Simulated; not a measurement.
# C₂H₉AlSi₂: a spread of methods and bases

Aim: run C₂H₉AlSi₂ under a spread of inputs, and see what each costs and gives.

The runs use an electronic-structure code, Gaussian basis; the settings change from run to run.

### 1 The molecule

The structure was relaxed beforehand with PBE0-D4 in a triple-zeta def2 set.

SMILES `CC[SiH]1[AlH][SiH2]1`, 14 atoms, charge 0, spin multiplicity 1.

Atoms are counted from 1 here; the program's logs count them from 0.

Bond lengths: C1–C2 1.525 Å, C1–H6 1.093 Å, C1–H7 1.093 Å, C1–H8 1.093 Å, C2–Si3 1.886 Å, C2–H9 1.095 Å, C2–H10 1.094 Å, Si3–Al4 2.397 Å, Si3–Si5 2.327 Å, Si3–H11 1.508 Å, Al4–Si5 2.418 Å, Al4–H12 1.588 Å, Si5–H13 1.491 Å, Si5–H14 1.499 Å. Angles: C2–C1–H6 111.3°, C2–C1–H7 111.4°, C2–C1–H8 111.3°, H6–C1–H7 107.6°, H6–C1–H8 107.7°, H7–C1–H8 107.4°, C1–C2–Si3 113.3°, C1–C2–H9 110.8°, C1–C2–H10 110.9°, Si3–C2–H9 107.4°, Si3–C2–H10 107.6°, H9–C2–H10 106.4°, C2–Si3–Al4 145.2°, C2–Si3–Si5 132.3°, C2–Si3–H11 110.9°, Al4–Si3–Si5 61.5°, Al4–Si3–H11 92.8°, Si5–Si3–H11 101.7° and more.

### 2 B3LYP/def2-SVPD

This run has charge +1, multiplicity 2, atoms shaken by 0.03 Å, a point charge of 0.50 e beside it, high accuracy.

Input file in.yaml:

```yaml
crystal:
  periodic: [false, false, false]
  atoms:
    - {symbol: C, position_ang: [0.308141, 1.428580, 1.895491]}
    - {symbol: C, position_ang: [0.595107, 1.204214, 0.468587]}
    - {symbol: Si, position_ang: [0.049854, -0.517828, -0.204123]}
    - {symbol: Al, position_ang: [-1.687090, -1.888946, -0.741238]}
    - {symbol: Si, position_ang: [-0.016180, -1.288441, -2.369389]}
    - {symbol: H, position_ang: [0.647741, 2.429154, 2.296452]}
    - {symbol: H, position_ang: [0.865873, 0.655365, 2.595580]}
    - {symbol: H, position_ang: [-0.765459, 1.316574, 2.130436]}
    - {symbol: H, position_ang: [1.700739, 1.329145, 0.255004]}
    - {symbol: H, position_ang: [0.084917, 1.962911, -0.151314]}
    - {symbol: H, position_ang: [0.876876, -1.555398, 0.512176]}
    - {symbol: H, position_ang: [-3.020099, -2.731068, -0.376078]}
    - {symbol: H, position_ang: [1.069113, -1.873531, -3.185156]}
    - {symbol: H, position_ang: [-0.800623, -0.305687, -3.212845]}
basis:
  gaussian: {orbitals: def2-SVPD, point_charges: [{charge: 0.50, position_ang: [5.519, 0.613, 0.613]}]}
total_charge: 1
magnetization: {spin_polarized: true, initial_magnetization: 1}
hamiltonian: {xc: {name: B3LYP}}
accuracy: high
output: {forces: true}
```

Command:

```
dft run in.yaml --threads 4 --pin off --events-out ev --progress --plain --max-ram 10444MiB
```

The log of the run:

```text
Functional definition: B3LYP
  name "B3LYP"
  cite "Stephens, Devlin, Chabalowski & Frisch, J. Phys. Chem. 98, 11623 (1994) doi:10.1021/j100096a001"
  cite "Becke, Phys. Rev. A 38, 3098 (1988) doi:10.1103/PhysRevA.38.3098"
  cite "Lee, Yang & Parr, Phys. Rev. B 37, 785 (1988) doi:10.1103/PhysRevB.37.785"
  cite "Vosko, Wilk & Nusair, Can. J. Phys. 58, 1200 (1980) doi:10.1139/p80-159"
  parameter a0 = 0.2
  parameter ax = 0.72
  parameter ac = 0.81
  exchange = (1 - a0 - ax)*slater_x + ax*b88_x + a0*exact_x
  correlation = (1 - ac)*vwn_rpa_c + ac*lyp_c
3607 factors; integrals over basis functions are off by at most 3.5e-9 eV
mean field evaluation 1: about -24540.5255 eV, gradient 5.2e1 eV
mean field evaluation 2: about -24399.0151 eV, gradient 1.2e2 eV
mean field evaluation 4: about -24554.9161 eV, gradient 9.8e0 eV
mean field evaluation 8: about -24555.6963 eV, gradient 3.2e-1 eV
mean field evaluation 16: about -24555.6975 eV, gradient 5.2e-3 eV
mean field evaluation 32: about -24555.6975 eV, gradient 1.4e-7 eV
mean field -24555.69750959 eV, -902.4052390277 hartree, gradient 5.4e-8 eV, S^2 0.754339; 3 other end points of the search recorded, 0 dependent functions left out
the calculation of the forces begins
reference -24555.69756995 eV, -902.4052412459 hartree; 31, 30 occupied and 153, 154 virtual orbitals, 3607 factors
Total energy: -24555.69756995 eV, -902.4052412459 hartree
Atom 0 at     0.308141     1.428580     1.895491 Å, force     0.573508    -1.046363     3.451304 eV/Å
Atom 1 at     0.595107     1.204214     0.468587 Å, force     0.651439     0.882456    -1.786849 eV/Å
Atom 2 at     0.049854    -0.517828    -0.204123 Å, force     1.941218     0.676497     0.798655 eV/Å
Atom 3 at    -1.687090    -1.888946    -0.741238 Å, force    -3.096735    -1.477482     1.376238 eV/Å
Atom 4 at    -0.016180    -1.288441    -2.369389 Å, force     1.507848     1.527941    -1.563909 eV/Å
Atom 5 at     0.647741     2.429154     2.296452 Å, force    -0.286778    -0.642628    -0.666471 eV/Å
Atom 6 at     0.865873     0.655365     2.595580 Å, force    -0.977673     1.252006    -1.251391 eV/Å
Atom 7 at    -0.765459     1.316574     2.130436 Å, force     0.176347     0.186878     0.024384 eV/Å
Atom 8 at     1.700739     1.329145     0.255004 Å, force    -0.895641    -0.432779    -0.077525 eV/Å
Atom 9 at     0.084917     1.962911    -0.151314 Å, force     0.099281    -0.044790    -0.005048 eV/Å
Atom 10 at     0.876876    -1.555398     0.512176 Å, force    -0.240238    -0.234521    -0.160889 eV/Å
Atom 11 at    -3.020099    -2.731068    -0.376078 Å, force     0.590852     0.228263    -0.370083 eV/Å
Atom 12 at     1.069113    -1.873531    -3.185156 Å, force    -0.083036    -0.512794    -0.011614 eV/Å
Atom 13 at    -0.800623    -0.305687    -3.212845 Å, force    -0.111449    -0.380159     0.215013 eV/Å
Dipole moment:    -0.459266    -0.375627    -0.364203 e Å
```

Wall time 30 s (4 threads, shared host); peak memory 1.4 GiB.

Largest force 3.697 eV/Å, ⟨S²⟩ 0.754.

### 3 PBEsol/cc-pVTZ-DK

Set apart from the defaults: a grid of angular degree 23, a point charge of 1.00 e beside it, D4 dispersion.

Input file in.yaml:

```yaml
crystal:
  periodic: [false, false, false]
  atoms:
    - {symbol: C, position_ang: [0.326283, 1.399806, 1.946133]}
    - {symbol: C, position_ang: [0.625331, 1.217975, 0.462135]}
    - {symbol: Si, position_ang: [0.124611, -0.476585, -0.198273]}
    - {symbol: Al, position_ang: [-1.717206, -1.913988, -0.734294]}
    - {symbol: Si, position_ang: [-0.020276, -1.335477, -2.356511]}
    - {symbol: H, position_ang: [0.632690, 2.389958, 2.294318]}
    - {symbol: H, position_ang: [0.853437, 0.659236, 2.552600]}
    - {symbol: H, position_ang: [-0.741101, 1.290276, 2.153003]}
    - {symbol: H, position_ang: [1.694335, 1.345644, 0.261524]}
    - {symbol: H, position_ang: [0.105994, 1.972938, -0.135703]}
    - {symbol: H, position_ang: [0.867815, -1.574613, 0.519729]}
    - {symbol: H, position_ang: [-3.032999, -2.720636, -0.360568]}
    - {symbol: H, position_ang: [1.058902, -1.934747, -3.193462]}
    - {symbol: H, position_ang: [-0.790713, -0.348987, -3.181830]}
basis:
  gaussian: {orbitals: cc-pVTZ-DK, final_grid: {core_spheres: 8, valence_spheres: 7, degree: 23}, point_charges: [{charge: 1.00, position_ang: [5.305, -0.450, 0.778]}]}
hamiltonian: {xc: {name: PBEsol}, dispersion: d4}
```

Launched as before.

The log of the run:

```text
Functional definition: PBEsol
  name "PBEsol"
  cite "Perdew et al., Phys. Rev. Lett. 100, 136406 (2008) doi:10.1103/PhysRevLett.100.136406"
  cite "Perdew, Burke & Ernzerhof, Phys. Rev. Lett. 77, 3865 (1996) doi:10.1103/PhysRevLett.77.3865"
  parent pbesol
  exchange = pbesol_x
  correlation = pbesol_c
1678 factors; their error is unknown
mean field evaluation 1: about -24537.7322 eV, gradient 7.2e1 eV
mean field evaluation 2: about -24439.0593 eV, gradient 1.6e2 eV
mean field evaluation 4: about -24550.4827 eV, gradient 1.7e1 eV
mean field evaluation 8: about -24551.4712 eV, gradient 2.5e-1 eV
mean field evaluation 16: about -24551.3997 eV, gradient 3.1e-4 eV
mean field -24551.39969096 eV, -902.2472971062 hartree, gradient 8.4e-5 eV, S^2 0.000000; 0 other end points of the search recorded, 0 dependent functions left out
reference -24551.39974637 eV, -902.2472991425 hartree; 31, 31 occupied and 257, 257 virtual orbitals, 1678 factors
Total energy: -24551.51822621 eV, -902.2516531964 hartree
Relativity: scalar
```

Run time: 2.5 s. Hardware: 4 threads, shared host; peak memory 0.44 GiB.

### 4 PBEsol/STO-3G

in.yaml: that of step 3 with these lines changed.

```diff
@@ -18,3 +18,3 @@
 basis:
-  gaussian: {orbitals: cc-pVTZ-DK, final_grid: {core_spheres: 8, valence_spheres: 7, degree: 23}, point_charges: [{charge: 1.00, position_ang: [5.305, -0.450, 0.778]}]}
-hamiltonian: {xc: {name: PBEsol}, dispersion: d4}
+  gaussian: {orbitals: STO-3G}
+hamiltonian: {xc: {name: PBEsol}}
```

Launched as before.

The log of the run:

```text
Functional definition: PBEsol
  name "PBEsol"
  cite "Perdew et al., Phys. Rev. Lett. 100, 136406 (2008) doi:10.1103/PhysRevLett.100.136406"
  cite "Perdew, Burke & Ernzerhof, Phys. Rev. Lett. 77, 3865 (1996) doi:10.1103/PhysRevLett.77.3865"
  parent pbesol
  exchange = pbesol_x
  correlation = pbesol_c
552 factors; integrals over basis functions are off by at most 5.0e-5 eV
mean field evaluation 1: about -24212.7725 eV, gradient 2.3e1 eV
mean field evaluation 2: about -24211.4561 eV, gradient 2.9e1 eV
mean field evaluation 4: about -24214.8093 eV, gradient 1.7e0 eV
mean field evaluation 8: about -24214.7105 eV, gradient 9.5e-2 eV
mean field evaluation 16: about -24214.7105 eV, gradient 1.2e-5 eV
mean field -24214.71052796 eV, -889.8741985822 hartree, gradient 1.2e-5 eV, S^2 0.000000; 0 other end points of the search recorded, 0 dependent functions left out
reference -24214.71055785 eV, -889.8741996807 hartree; 31, 31 occupied and 15, 15 virtual orbitals, 552 factors
Total energy: -24214.71055785 eV, -889.8741996807 hartree
```

It took 0.7 s on 4 threads, shared host.

### 5 SPW92/aug-cc-pVDZ

Set apart from the defaults: charge +1, multiplicity 2, atoms shaken by 0.15 Å.

Input file in.yaml:

```yaml
crystal:
  periodic: [false, false, false]
  atoms:
    - {symbol: C, position_ang: [0.149903, 1.226530, 2.010255]}
    - {symbol: C, position_ang: [0.471550, 1.327874, 0.345989]}
    - {symbol: Si, position_ang: [0.103358, -0.474149, -0.273540]}
    - {symbol: Al, position_ang: [-1.833432, -1.855219, -0.560886]}
    - {symbol: Si, position_ang: [0.100489, -1.353217, -2.363467]}
    - {symbol: H, position_ang: [0.786395, 2.391884, 2.409030]}
    - {symbol: H, position_ang: [0.935248, 0.742970, 2.974426]}
    - {symbol: H, position_ang: [-0.609536, 1.322289, 2.179237]}
    - {symbol: H, position_ang: [1.680211, 1.388991, 0.339465]}
    - {symbol: H, position_ang: [0.105393, 2.146331, -0.135143]}
    - {symbol: H, position_ang: [0.808952, -1.962988, 0.362615]}
    - {symbol: H, position_ang: [-2.822617, -2.712921, -0.154759]}
    - {symbol: H, position_ang: [0.989398, -1.995515, -3.065631]}
    - {symbol: H, position_ang: [-0.970820, -0.140011, -3.015637]}
basis:
  gaussian: {orbitals: aug-cc-pVDZ}
total_charge: 1
magnetization: {spin_polarized: true, initial_magnetization: 1}
hamiltonian: {xc: {name: SPW92}}
```

Same command.

The log of the run:

```text
Functional definition: SPW92
  name "SPW92"
  cite "Dirac, Proc. Camb. Phil. Soc. 26, 376 (1930) doi:10.1017/S0305004100016108"
  cite "Slater, Phys. Rev. 81, 385 (1951) doi:10.1103/PhysRev.81.385"
  cite "Perdew & Wang, Phys. Rev. B 45, 13244 (1992) doi:10.1103/PhysRevB.45.13244"
  exchange = slater_x
  correlation = pw_c
2028 factors; their error is unknown
mean field evaluation 1: about -24414.2007 eV, gradient 7.0e1 eV
mean field evaluation 2: about -24124.5935 eV, gradient 1.6e2 eV
mean field evaluation 4: about -24431.7778 eV, gradient 3.2e1 eV
mean field evaluation 8: about -24443.1112 eV, gradient 1.3e0 eV
mean field evaluation 16: about -24443.0134 eV, gradient 1.4e-2 eV
mean field evaluation 32: about -24442.7446 eV, gradient 5.0e0 eV
mean field -24443.01335711 eV, -898.2641728044 hartree, gradient 2.1e-5 eV, S^2 0.751694; 3 other end points of the search recorded, 0 dependent functions left out
reference -24443.01346226 eV, -898.2641766683 hartree; 31, 30 occupied and 177, 178 virtual orbitals, 2028 factors
Total energy: -24443.01346226 eV, -898.2641766683 hartree
```

It took 4.4 s on 4 threads, shared host; peak memory 0.5 GiB.

⟨S²⟩ 0.752.

### 6 wB97/def2-SVPD

Options: density fitting with cc-pVTZ-jkfit, finite nuclei, relativity set to scalar, high accuracy.

Input file in.yaml:

```yaml
crystal:
  periodic: [false, false, false]
  atoms:
    - {symbol: C, position_ang: [0.326283, 1.399806, 1.946133]}
    - {symbol: C, position_ang: [0.625331, 1.217975, 0.462135]}
    - {symbol: Si, position_ang: [0.124611, -0.476585, -0.198273]}
    - {symbol: Al, position_ang: [-1.717206, -1.913988, -0.734294]}
    - {symbol: Si, position_ang: [-0.020276, -1.335477, -2.356511]}
    - {symbol: H, position_ang: [0.632690, 2.389958, 2.294318]}
    - {symbol: H, position_ang: [0.853437, 0.659236, 2.552600]}
    - {symbol: H, position_ang: [-0.741101, 1.290276, 2.153003]}
    - {symbol: H, position_ang: [1.694335, 1.345644, 0.261524]}
    - {symbol: H, position_ang: [0.105994, 1.972938, -0.135703]}
    - {symbol: H, position_ang: [0.867815, -1.574613, 0.519729]}
    - {symbol: H, position_ang: [-3.032999, -2.720636, -0.360568]}
    - {symbol: H, position_ang: [1.058902, -1.934747, -3.193462]}
    - {symbol: H, position_ang: [-0.790713, -0.348987, -3.181830]}
basis:
  gaussian: {orbitals: def2-SVPD, fitting: {mean_field: cc-pVTZ-jkfit}, nuclear_model: gaussian}
hamiltonian: {xc: {name: wB97}, pseudopotentials: {relativity: scalar}}
accuracy: high
```

Launched as before.

The log of the run:

```text
Functional definition: wB97
  name "wB97"
  cite "Chai & Head-Gordon, J. Chem. Phys. 128, 084106 (2008) doi:10.1063/1.2834918"
  cite "Becke, J. Chem. Phys. 107, 8554 (1997) doi:10.1063/1.475007"
  parameter omega = 0.4/bohr
  parameter cx1 = 1.13116
  parameter cx2 = -2.74915
  parameter cx3 = 12.0900
  parameter cx4 = -5.71642
  parameter css1 = -2.55352
  parameter css2 = 11.8926
  parameter css3 = -26.9452
  parameter css4 = 17.0927
  parameter cos1 = 3.99051
  parameter cos2 = -17.0066
  parameter cos3 = 1.07292
  parameter cos4 = 8.88211
  # The coefficients of nought are those of the uniform gas.
  exchange = spin_sum(e_x_unif_sr(omega)*poly(b97_u_x, 1, cx1, cx2, cx3, cx4)) + exact_x_lr(omega)
  correlation = spin_sum(e_c_pw_same_spin*poly(b97_u_same, 1, css1, css2, css3, css4))
      + integral(e_c_pw_opposite_spin*poly(b97_u_opposite, 1, cos1, cos2, cos3, cos4))
791 factors; integrals over basis functions are off by at most 1.4e-1 eV
791 factors; integrals over basis functions are off by at most 2.0e-3 eV
mean field evaluation 1: about -24600.5008 eV, gradient 2.9e1 eV
mean field evaluation 2: about -24602.0135 eV, gradient 2.0e1 eV
mean field evaluation 4: about -24603.1174 eV, gradient 8.6e-1 eV
mean field evaluation 8: about -24603.1256 eV, gradient 3.2e-2 eV
mean field evaluation 16: about -24603.1256 eV, gradient 3.7e-5 eV
mean field -24603.12559729 eV, -904.1481891030 hartree, gradient 4.7e-8 eV, S^2 0.000000; 0 other end points of the search recorded, 0 dependent functions left out
reference -24603.12559553 eV, -904.1481890384 hartree; 31, 31 occupied and 153, 153 virtual orbitals, 791 factors
Total energy: -24603.12559553 eV, -904.1481890384 hartree
Relativity: scalar
```

Run time: 24 s. Hardware: 4 threads, shared host; peak memory 0.89 GiB.

### 7 wB97M-V/6-31G*

Options: atoms shaken by 0.15 Å, relativity set to scalar.

Input file in.yaml:

```yaml
crystal:
  periodic: [false, false, false]
  atoms:
    - {symbol: C, position_ang: [0.225400, 1.264449, 1.862904]}
    - {symbol: C, position_ang: [0.467478, 1.173880, 0.417120]}
    - {symbol: Si, position_ang: [0.242320, -0.269914, 0.075031]}
    - {symbol: Al, position_ang: [-1.534471, -1.876780, -0.657829]}
    - {symbol: Si, position_ang: [0.075332, -1.713860, -2.401054]}
    - {symbol: H, position_ang: [0.649674, 2.418229, 2.235249]}
    - {symbol: H, position_ang: [0.690288, 0.865136, 2.662078]}
    - {symbol: H, position_ang: [-0.562072, 1.583804, 2.033533]}
    - {symbol: H, position_ang: [1.663259, 1.526179, 0.389156]}
    - {symbol: H, position_ang: [-0.016432, 2.056263, -0.537701]}
    - {symbol: H, position_ang: [1.015568, -1.486491, 0.694979]}
    - {symbol: H, position_ang: [-3.055773, -2.714131, -0.238710]}
    - {symbol: H, position_ang: [1.339107, -1.929790, -3.149052]}
    - {symbol: H, position_ang: [-0.783220, -0.312351, -3.183785]}
basis:
  gaussian: {orbitals: "6-31G*"}
hamiltonian: {xc: {name: wB97M-V}, pseudopotentials: {relativity: scalar}}
```

Launched as before.

The log of the run:

```text
Functional definition: wB97M-V
  name "wB97M-V"
  cite "Mardirossian & Head-Gordon, J. Chem. Phys. 144, 214110 (2016) doi:10.1063/1.4952647"
  cite "Becke, J. Chem. Phys. 107, 8554 (1997) doi:10.1063/1.475007"
  cite "Vydrov & Van Voorhis, J. Chem. Phys. 133, 244103 (2010) doi:10.1063/1.3521275"
  # Of w^i u^j: cxij and so on, Table III.
  parameter omega = 0.3/bohr
  parameter cx = 0.15
  parameter cx01 = 1.007
  parameter cx10 = 0.259
  parameter css00 = 0.443
  parameter css04 = -1.437
  parameter css10 = -4.535
  parameter css20 = -3.390
  parameter css43 = 4.278
  parameter cos00 = 1.000
  parameter cos10 = 1.358
  parameter cos20 = 2.924
  parameter cos21 = -8.812
  parameter cos60 = -1.390
  parameter cos61 = 9.142
  parameter b = 6.0
  parameter c = 0.01
  gx(w, u) = 1 - cx + cx01*u + cx10*w
  gss(w, u) = css00 + css04*u^4 + css10*w + css20*w^2 + css43*w^4*u^3
  gos(w, u) = cos00 + cos10*w + (cos20 + cos21*u)*w^2 + (cos60 + cos61*u)*w^6
  exchange = spin_sum(e_x_unif_sr(omega)*gx(b97_w, b97_u_x)) + cx*exact_x_sr(omega) + exact_x_lr(omega)
  correlation = spin_sum(e_c_pw_mod_same_spin*gss(b97_w, b97_u_same))
      + integral(e_c_pw_mod_opposite_spin*gos(b97_w_opposite, b97_u_opposite)) + vv10(b, c)
1072 factors; integrals over basis functions are off by at most 8.1e-4 eV
342 factors; integrals over basis functions are off by at most 5.4e-6 eV
mean field evaluation 1: about -24595.4934 eV, gradient 3.7e1 eV
mean field evaluation 2: about -24596.2767 eV, gradient 3.4e1 eV
mean field evaluation 4: about -24599.1572 eV, gradient 1.5e0 eV
mean field evaluation 8: about -24599.3227 eV, gradient 6.6e-2 eV
mean field evaluation 16: about -24599.3227 eV, gradient 2.7e-4 eV
mean field -24599.32274299 eV, -904.0084367850 hartree, gradient 5.4e-5 eV, S^2 0.000000; 0 other end points of the search recorded, 0 dependent functions left out
reference -24599.32280287 eV, -904.0084389855 hartree; 31, 31 occupied and 74, 74 virtual orbitals, 1072 factors
Total energy: -24599.32280287 eV, -904.0084389855 hartree
Relativity: scalar
```

It took 7 s on 4 threads, shared host; peak memory 0.39 GiB.

### 8 SVWN5/def2-SVP

Options: high accuracy.

Input file in.yaml:

```yaml
crystal:
  periodic: [false, false, false]
  atoms:
    - {symbol: C, position_ang: [0.326283, 1.399806, 1.946133]}
    - {symbol: C, position_ang: [0.625331, 1.217975, 0.462135]}
    - {symbol: Si, position_ang: [0.124611, -0.476585, -0.198273]}
    - {symbol: Al, position_ang: [-1.717206, -1.913988, -0.734294]}
    - {symbol: Si, position_ang: [-0.020276, -1.335477, -2.356511]}
    - {symbol: H, position_ang: [0.632690, 2.389958, 2.294318]}
    - {symbol: H, position_ang: [0.853437, 0.659236, 2.552600]}
    - {symbol: H, position_ang: [-0.741101, 1.290276, 2.153003]}
    - {symbol: H, position_ang: [1.694335, 1.345644, 0.261524]}
    - {symbol: H, position_ang: [0.105994, 1.972938, -0.135703]}
    - {symbol: H, position_ang: [0.867815, -1.574613, 0.519729]}
    - {symbol: H, position_ang: [-3.032999, -2.720636, -0.360568]}
    - {symbol: H, position_ang: [1.058902, -1.934747, -3.193462]}
    - {symbol: H, position_ang: [-0.790713, -0.348987, -3.181830]}
basis:
  gaussian: {orbitals: def2-SVP}
hamiltonian: {xc: {name: SVWN5}}
accuracy: high
output: {forces: true}
```

Same command.

The log of the run:

```text
Functional definition: SVWN5
  name "SVWN5"
  cite "Dirac, Proc. Camb. Phil. Soc. 26, 376 (1930) doi:10.1017/S0305004100016108"
  cite "Slater, Phys. Rev. 81, 385 (1951) doi:10.1103/PhysRev.81.385"
  cite "Vosko, Wilk & Nusair, Can. J. Phys. 58, 1200 (1980) doi:10.1139/p80-159"
  exchange = slater_x
  correlation = vwn5_c
2886 factors; integrals over basis functions are off by at most 9.9e-9 eV
mean field evaluation 1: about -24438.4491 eV, gradient 6.5e1 eV
mean field evaluation 2: about -24351.6015 eV, gradient 1.5e2 eV
mean field evaluation 4: about -24449.4568 eV, gradient 1.4e1 eV
mean field evaluation 8: about -24450.1347 eV, gradient 4.6e-1 eV
mean field evaluation 16: about -24450.1235 eV, gradient 1.9e-4 eV
mean field -24450.12350002 eV, -898.5254657370 hartree, gradient 6.7e-8 eV, S^2 0.000000; 0 other end points of the search recorded, 0 dependent functions left out
the calculation of the forces begins
reference -24450.12350462 eV, -898.5254659059 hartree; 31, 31 occupied and 96, 96 virtual orbitals, 2886 factors
Total energy: -24450.12350462 eV, -898.5254659059 hartree
Atom 0 at     0.326283     1.399806     1.946133 Å, force     0.159500    -0.122433    -0.836121 eV/Å
Atom 1 at     0.625331     1.217975     0.462135 Å, force    -0.303456    -0.389724     0.667114 eV/Å
Atom 2 at     0.124611    -0.476585    -0.198273 Å, force    -0.200480     0.237827    -0.150101 eV/Å
Atom 3 at    -1.717206    -1.913988    -0.734294 Å, force     0.254659     0.158420    -0.055224 eV/Å
Atom 4 at    -0.020276    -1.335477    -2.356511 Å, force    -0.097671    -0.110321     0.375934 eV/Å
Atom 5 at     0.632690     2.389958     2.294318 Å, force     0.167037     0.539820     0.200854 eV/Å
Atom 6 at     0.853437     0.659236     2.552600 Å, force     0.288968    -0.415240     0.359888 eV/Å
Atom 7 at    -0.741101     1.290276     2.153003 Å, force    -0.603165    -0.067270     0.131141 eV/Å
Atom 8 at     1.694335     1.345644     0.261524 Å, force     0.592434     0.040215    -0.149890 eV/Å
Atom 9 at     0.105994     1.972938    -0.135703 Å, force    -0.293862     0.389197    -0.372134 eV/Å
Atom 10 at     0.867815    -1.574613     0.519729 Å, force     0.141099    -0.222528     0.139090 eV/Å
Atom 11 at    -3.032999    -2.720636    -0.360568 Å, force    -0.179374    -0.113258     0.044180 eV/Å
Atom 12 at     1.058902    -1.934747    -3.193462 Å, force     0.246195    -0.131279    -0.191839 eV/Å
Atom 13 at    -0.790713    -0.348987    -3.181830 Å, force    -0.171886     0.206575    -0.162891 eV/Å
Dipole moment:    -0.048214     0.163466     0.189892 e Å
```

Wall time 5.5 s (4 threads, shared host); peak memory 0.44 GiB.

Largest force 0.860 eV/Å, dipole 1.23 D.

[end of part 1 of 2]
